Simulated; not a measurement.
# SnO: response to strain, part 2 of 2

SnO is deformed so: equal xx and yy strain of +3 %. What stress and forces result, by LAPW, PAW and all-electron datasets made for the crystal?

DFT PBEsol; a database cell (COD). «Crystal datasets» are all-electron PAW datasets made for this crystal. Earlier steps stand in the parts before.

### Step 5. All-electron PAW on datasets made for the crystal

input.yaml

```yaml
crystal:
  lattice:
    - [3.91606, 0.0, 0.0]
    - [0.0, 3.91606, 0.0]
    - [0.0, 0.0, 4.836]
  atoms:
    - { symbol: Sn, position: [0.0, 0.5, 0.2385] }
    - { symbol: Sn, position: [0.5, 0.0, 0.7615] }
    - { symbol: O, position: [0.0, 0.0, 0.0] }
    - { symbol: O, position: [0.5, 0.5, 0.0] }
kpoints:
  mp_grid: { grid: [8, 8, 6] }
scf:
  occupations: { method: fermi_dirac, width: 0.01 }
hamiltonian:
  xc: pbesol
  pseudopotentials: { kind: all_electron, datasets: crystal }
output:
  forces: true
  stress: true
  eigenvalues: true
  efg: { contact_densities: true }
```

On the command line:

```bash
$ dft run input.yaml --threads 1 --pin off --max-ram 6144MiB --backend cpu --events-out ev --progress --plain --runs-dir out
```

What it wrote:

```text
hamiltonian.pseudopotentials.datasets: crystal makes datasets for this crystal and solves the spheres of its atoms anew in each pass: cutoff 340.0 eV, the density's 1360.0 eV; for an error of 0.50 meV an atom under PBE, 2.0 meV for the cell; an energy difference from a run of another recipe may be off by several times the error for the cell, under r2SCAN by more, where some 0.1 meV an atom stays at smaller errors; O in spheres of 1.027 Å, 6 of its electrons in bands; Sn in spheres of 1.238 Å, 14 of its electrons in bands, 8 on its site; only band paths and densities of states list, in semicore columns, the levels of the semicore shells that are solved separately: 4s of Sn, 4p of Sn
Sn: output.efg is read without spin–orbit coupling, which moves field gradients at and beside such atoms by some per cent and up to a factor of two; PAW files take it under magnetization.noncollinear and magnetization.spin_orbit
Engine: dft
Pseudopotentials: kind: all_electron
Pseudopotential: Sn, paw, valence charge 22, recommended cutoff 340 eV (normal), Koelling and Harmon's equation, gaussian nucleus
Pseudopotential: O, paw, valence charge 6, recommended cutoff 340 eV (normal), Koelling and Harmon's equation, gaussian nucleus
Functional definition: PBEsol
  exchange = pbesol_x
  correlation = pbesol_c
Crystal: 4 atoms, lattice volume = 74.163 Å³
Basis set: ecut = 340 eV, 1059 PW (Γ), exchange–correlation on 48×48×60 points (8 copies of the dense FFT grid, shifted against one another)
Bands: 24, of which v1, the nominal top of the filled ones, is band 20 counted from 1 (19 counted from 0)
Symmetry: 16 space group operations
Space group: P4/nmm (ITA 129), of the structure as read, at distance tolerance 4.2e-5 Å
k-points: 60 of 384
Non-local potential: Sn, projectors of the file, l = 0: 1, l = 1: 1, l = 2: 2
Non-local potential: O, projectors of the file, l = 0: 1, l = 1: 2
PAW form: soft (Blöchl's): semilocal exchange-correlation on the pseudo side does not see the compensation charge
PAW one-centre angular grid: Sn, 590 points (default); XC on its mesh's 1829 points in the sphere
PAW one-centre angular grid: O, 110 points (default); XC on its mesh's 1953 points in the sphere
Initial density: superposition of atomic densities (neutral atoms: chi_scale 0, normalization atom)
Initial wavefunctions: pseudopotential atomic-orbital guess
Functional: x = pbesol(κ = 0.804, μ = 0.12345679012345678), c = pbesol(β = 0.046)
iter 1 solved again at ethr=3.36e-2 eV; its pass at ethr=1.00e-1 eV (dr2=1.35e1 eV) is discarded
SCF iter   1: F=—  HF=-340116.946446 eV  |F-HF|=—  |Δ(HF+E_count)|=         —  Δρ=1.26e-1  dr2=1.36e1  ethr=3.36e-2  ⟨swp⟩=2.0  Hψ=6676  notcnv=0
preconditioner: auto → Resta (q_TF=auto, 2.462 Å⁻¹)  ε∞=3.3  [insulator: Δε(μ)=1.328 eV  Ē_g=17.894 eV  σ=0.010 eV  W_gap=1.00  n_scr=18 (ndim 8)  ℏωp=27.3 eV  f_vac=0.000  D(μ)=0.00/eV (n_scr^D=0)  ε∞_Penn≈3.3]
iter 2 solved again at ethr=2.60e-3 eV; its pass at ethr=3.36e-2 eV (dr2=1.04e0 eV) is discarded
SCF iter   2: F=—  HF=-340114.082660 eV  |F-HF|=—  |Δ(HF+E_count)|=    2.86e0  Δρ=5.41e-2  dr2=1.06e0  ethr=2.60e-3  ⟨swp⟩=2.4  Hψ=6590  notcnv=0  defer=5
SCF iter   3: F=—  HF=-340113.784588 eV  |F-HF|=—  |Δ(HF+E_count)|=   2.98e-1  Δρ=1.86e-2  dr2=2.30e-1  ethr=2.60e-3  ⟨swp⟩=3.2  Hψ=3585  notcnv=0  defer=1
SCF iter   4: F=—  HF=-340113.734465 eV  |F-HF|=—  |Δ(HF+E_count)|=   5.01e-2  Δρ=5.56e-3  dr2=1.63e-2  ethr=5.74e-4  ⟨swp⟩=3.1  Hψ=3705  notcnv=0  defer=3
SCF iter   5: F=—  HF=-340113.734012 eV  |F-HF|=—  |Δ(HF+E_count)|=   4.52e-4  Δρ=1.39e-3  dr2=8.33e-4  ethr=4.07e-5  ⟨swp⟩=3.2  Hψ=3229  notcnv=0  defer=6
SCF iter   6: F=—  HF=-340113.736415 eV  |F-HF|=—  |Δ(HF+E_count)|=   2.40e-3  Δρ=5.46e-4  dr2=2.96e-4  ethr=2.08e-6  ⟨swp⟩=3.5  Hψ=4198  notcnv=0  defer=3
SCF iter   7: F=—  HF=-340113.736400 eV  |F-HF|=—  |Δ(HF+E_count)|=   1.50e-5  Δρ=1.79e-4  dr2=2.47e-5  ethr=7.39e-7  ⟨swp⟩=3.1  Hψ=2781  notcnv=0  defer=3
SCF iter   8: F=—  HF=-340113.736404 eV  |F-HF|=—  |Δ(HF+E_count)|=   3.98e-6  Δρ=3.49e-5  dr2=1.48e-6  ethr=6.16e-8  ⟨swp⟩=3.1  Hψ=3116  notcnv=0  defer=2
SCF iter   9: F=—  HF=-340113.736404 eV  |F-HF|=—  |Δ(HF+E_count)|=   8.04e-7  Δρ=1.34e-5  dr2=1.45e-7  ethr=3.70e-9  ⟨swp⟩=3.1  Hψ=3696  notcnv=0  defer=2
SCF iter  10: F=-340113.736404 eV  HF=-340113.736404 eV  |F-HF|=2.97e-9  |Δ(HF+E_count)|=   2.63e-8  Δρ=3.28e-6  dr2=8.58e-9  ethr=3.62e-10  ⟨swp⟩=3.1  Hψ=2874  notcnv=0  defer=2
SCF 1 converged in 10 iterations: F = -340113.736402 eV  dr2 = 8.58e-9
  Residual-converged pass: ⟨swp⟩=3.2  Hψ=3552  notcnv=0  max |occ|·‖R‖ = 6.5e-6 eV (tolerance 6.7e-6 eV)  dr2=8.32e-9  dr2_onsite=2.24e-9  max |Δocc| = 2.7e-13
SCF converged after 10 iterations
Free energy (F): -340113.736402 eV
Harris-Foulkes:  -340113.736402 eV  (|F-HF|=2.97e-9)
Internal energy: -340113.736402 eV  (E = F + TS)
E sigma→0 (E₀):  -340113.736402 eV
Past the cutoff: the bands carry plane waves up to 1.75 times it, of which those up to 1.5 times it add -0.000169 eV an atom, each by itself; the spheres take 0.000319 eV an atom off the energy for waves past 1.75 times it
By the cutoff:   a pressure is off by up to 0.008 GPa (1.2 times the spheres' own share and the shells' term, over an atom's volume, and 0.004 GPa: a bound that held against runs at twice the plane waves)
Past the cutoffs: a stress includes 0.0026 GPa for waves and charges beyond them, in addition to the slope of what the spheres take
In the spheres:  the bands' charges fall short by 8.3e-7 e at most (sound up to 1e-3), those of shells solved beside the bands by 9.1e-8 e (sound up to 5e-4)
Fermi energy:    11.058084 eV
--- Per-component energies (eV) ---
  The terms above E_closure are by the made datasets' own strengths, without shells solved beside the bands.
--- Forces (eV/Å), atoms counted from 1 ---
  atom   1  Sn     0.00000000     0.00000000    -0.55489025
  atom   2  Sn     0.00000000     0.00000000     0.55489025
  atom   3  O     -0.00000000     0.00000000     0.00000000
  atom   4  O     -0.00000000     0.00000000    -0.00000000
  max |Σ_I F_I| component: 1.73e-18 eV/Å
--- Stress (GPa, compression-positive) ---
       -6.315306       0.000000       0.000000
        0.000000      -6.315306       0.000000
        0.000000       0.000000      -3.541533
  P = ⅓ Tr σ = -5.3907 GPa (-53.907 kbar)
  It holds what live shells' own plane waves past their cutoff add
--- PAW observables at the nuclei: V_zz in 10²¹ V/m², potentials from the cell's mean, atoms counted from 1 ---
  atom   1  Sn V_zz =   -14.823577   η = 0.0000   by run symmetry: allowed
            electrostatic potential = -8169.910778 V   contact ρ = 1234542.833219 e/Å³
  atom   2  Sn V_zz =   -14.823577   η = 0.0000   by run symmetry: allowed
            electrostatic potential = -8169.910778 V   contact ρ = 1234542.833219 e/Å³
  atom   3  O  V_zz =    -0.523843   η = 0.0000   by run symmetry: allowed
            electrostatic potential = -623.454750 V   contact ρ = 2146.472876 e/Å³
  atom   4  O  V_zz =    -0.523843   η = 0.0000   by run symmetry: allowed
            electrostatic potential = -623.454750 V   contact ρ = 2146.472876 e/Å³
--- Band table (eV; the first three rows and the last of 60) ---
  k-point 0: bands = ["-10.6238", "-10.2936", "-10.2936", "-10.2815", "-10.2593", "-10.2512", "-10.2083", "-10.2066", "-10.1889", "-10.1889", "-8.4177", "-6.1471", "3.9217", "4.5880", "5.2540", "5.2540", "7.9573", "8.1562", "8.1562", "10.8733", "12.9183"]
  k-point 1: bands = ["-10.6200", "-10.2882", "-10.2882", "-10.2852", "-10.2564", "-10.2479", "-10.2112", "-10.2093", "-10.1950", "-10.1950", "-8.4088", "-6.1473", "3.2061", "5.2837", "5.2837", "5.5519", "7.9363", "8.1526", "8.1526", "10.6995", "12.6474"]
  k-point 2: bands = ["-10.6122", "-10.2929", "-10.2747", "-10.2747", "-10.2489", "-10.2393", "-10.2186", "-10.2167", "-10.2099", "-10.2099", "-8.3909", "-6.1477", "2.5792", "5.3449", "5.3449", "6.8782", "7.8950", "8.1443", "8.1443", "9.9884", "12.4659"]
  k-point 59: bands = ["-10.5323", "-10.5323", "-10.2610", "-10.2610", "-10.2389", "-10.2389", "-10.2177", "-10.2177", "-10.1913", "-10.1913", "-6.9466", "-6.9466", "2.5629", "2.5629", "5.9619", "5.9619", "8.4495", "8.4495", "8.7963", "8.7963", "13.5150"]
```

It took 15 s on 1 thread of Arm Neoverse V2, shared host; peak memory 0.7 GiB.

This run gives: pressure -5.39 GPa; gap on the k mesh 0.33 eV; largest force 0.555 eV/Å; Vzz Sn1 -14.82 (η = 0.00), O3 -0.52 (η = 0.00) (10²¹ V/m²).

### Step 6. Stress and forces compared

Stress (GPa, compression positive):

```csv
method,xx,yy,zz,yz,xz,xy
LAPW,-6.32,-6.32,-3.54,0.00,0.00,0.00
PAW,-6.28,-6.28,-3.52,0.00,0.00,0.00
crystal datasets,-6.32,-6.32,-3.54,0.00,0.00,0.00
```

Forces (eV/Å):

```csv
atom,LAPW x,LAPW y,LAPW z,PAW x,PAW y,PAW z,crystal datasets x,crystal datasets y,crystal datasets z
Sn1,0.000,0.000,-0.555,0.000,0.000,-0.552,0.000,0.000,-0.555
Sn2,0.000,0.000,0.555,0.000,0.000,0.552,0.000,0.000,0.555
O3,0.000,0.000,0.000,0.000,0.000,0.000,0.000,0.000,0.000
O4,0.000,0.000,0.000,0.000,0.000,0.000,0.000,0.000,0.000
```

```
          method  pressure (GPa)  gap on the k mesh (eV)  largest force (eV/Å)  Vzz Sn1 (10²¹ V/m²)  Vzz O3 (10²¹ V/m²)  SCF cycles, all passes
            LAPW           -5.39                    0.33                 0.555                    –                   –                       9
             PAW           -5.36                    0.32                 0.552               -14.95               -0.54                       7
crystal datasets           -5.39                    0.33                 0.555               -14.82               -0.52                      10
```

### Step 7. Results

The summary covers parts 1 to 2.

| quantity | value |
| --- | --- |
| pressure | LAPW -5.39, PAW -5.36, crystal datasets -5.39 GPa |
| largest shear or deviatoric stress (LAPW) | 1.85 GPa |

**Reading.** The largest part of the stress beyond the pressure is 1.85 GPa in size, in the zz component; the atoms are carried along and not relaxed. No run of the undeformed cell stands beside it, so the pressure holds what the given cell had before the change. PAW: stress within 0.03 GPa of LAPW, forces within 3 meV/Å. Crystal datasets: stress within 0.01 GPa of LAPW, forces within 1 meV/Å.
